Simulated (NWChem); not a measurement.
# IBr (SMILES BrI) at HF/3-21G

Wanted: energy and forces of IBr. 

The calculation is run with NWChem 7.3.0.

4 further runs of the same task are left out: 4 that didn't finish. Runs told in other sessions of the task aren't counted.

**The experiment to reproduce.**

From NIST CCCBDB, for the gas: dipole moment 0.74 D.

The runs below are set against these values where they give the same quantity.

## (1) The molecule

The species is IBr (2 atoms), meant as a singlet with charge 0. As SMILES, `BrI`. The coordinates come from a PBE0-D4/def2-TZVP relaxation.

Bond lengths: Br1–I2 2.464 Å.

## (2) Energy and forces at HF/3-21G

File work.xyz:

```xyz
2
iodine monobromide
Br     0.000000     0.000000    -0.002890
I      0.000000     0.000000     2.460860
```

File run.py:

```python
from ase.io import read
from ase.calculators.nwchem import NWChem

atoms = read('work.xyz')

calc = NWChem(
    label='work',
    theory='scf',
    memory='2200 mb',
    basis='3-21G',
    basispar='spherical bse',
    scf={'nopen': '0', 'rhf': None, 'thresh': '1e-08', 'maxiter': '80'},
)
atoms.calc = calc

forces = atoms.get_forces()
print("Total energy (eV):", round(atoms.get_potential_energy(), 6))
print("forces (eV/A):")
for s, f in zip(atoms.symbols, forces):
    print(f"{s:2s} {f[0]:10.5f} {f[1]:10.5f} {f[2]:10.5f}")
print("dipole (e A):", atoms.get_dipole_moment().round(4))
```

On the command line:

```console
export ASE_NWCHEM_COMMAND="nwchem PREFIX.nwi > PREFIX.nwo"
python run.py
```

What it wrote:

```text
Total energy (eV): -257075.20087
forces (eV/A):
Br   -0.00000   -0.00000   -2.88498
I     0.00000    0.00000    2.88498
dipole (e A): [-0.     -0.      0.2124]
```

The calculator wrote work.nwi:

```
title "work"

permanent_dir work

scratch_dir work

start work

geometry units angstrom nocenter noautosym noautoz
  Br 0.0000000000000000e+00 0.0000000000000000e+00 -2.8900000000000002e-03
  I  0.0000000000000000e+00 0.0000000000000000e+00 2.4608599999999998e+00
end

memory 2200 mb

basis spherical bse noprint
   * library 3-21G
end

scf
  nopen 0
  rhf
  thresh 1e-08
  maxiter 80
end

task scf gradient
```

work.nwo, shortened:

```text
[...]
         Total SCF energy =  -9447.339457096959
      One-electron energy = -13841.000768305053
      Two-electron energy =   3995.234605213396
 Nuclear repulsion energy =    398.426705994699
[... 3 lines left out ...]
             Final eigenvalues
[... 57 lines left out ...]
                       ROHF Final Molecular Orbital Analysis
[...]
  wavefunction    =   RHF
                         RHF ENERGY GRADIENTS
    atom               coordinates                        gradient
                 x          y          z           x          y          z
   1 Br      0.000000   0.000000  -0.005461    0.000000   0.000000   0.056104
   2 I       0.000000   0.000000   4.650351   -0.000000  -0.000000  -0.056104
[...]
```

Wall time 9.6 s (1 thread of Intel Xeon Platinum 8259CL at 2.50GHz (Skylake/Cascade Lake), shared host); peak memory 0.1 GiB.

## (3) What came out

At HF/3-21G:

```
                quantity           value
            total energy  -9447.33946 Eh
           dipole moment          1.02 D
             HOMO energy       -10.21 eV
             LUMO energy        -0.16 eV
           HOMO–LUMO gap        10.05 eV
largest force on an atom      2.885 eV/Å
```

In words: The largest force is 2.88 eV/Å: the shape isn't a stationary point for this species at this level. Relativity is left out although the molecule holds a heavy atom. The measured dipole moment is 0.74 D (NIST CCCBDB); the computed value is 0.28 D (38 %) too high.
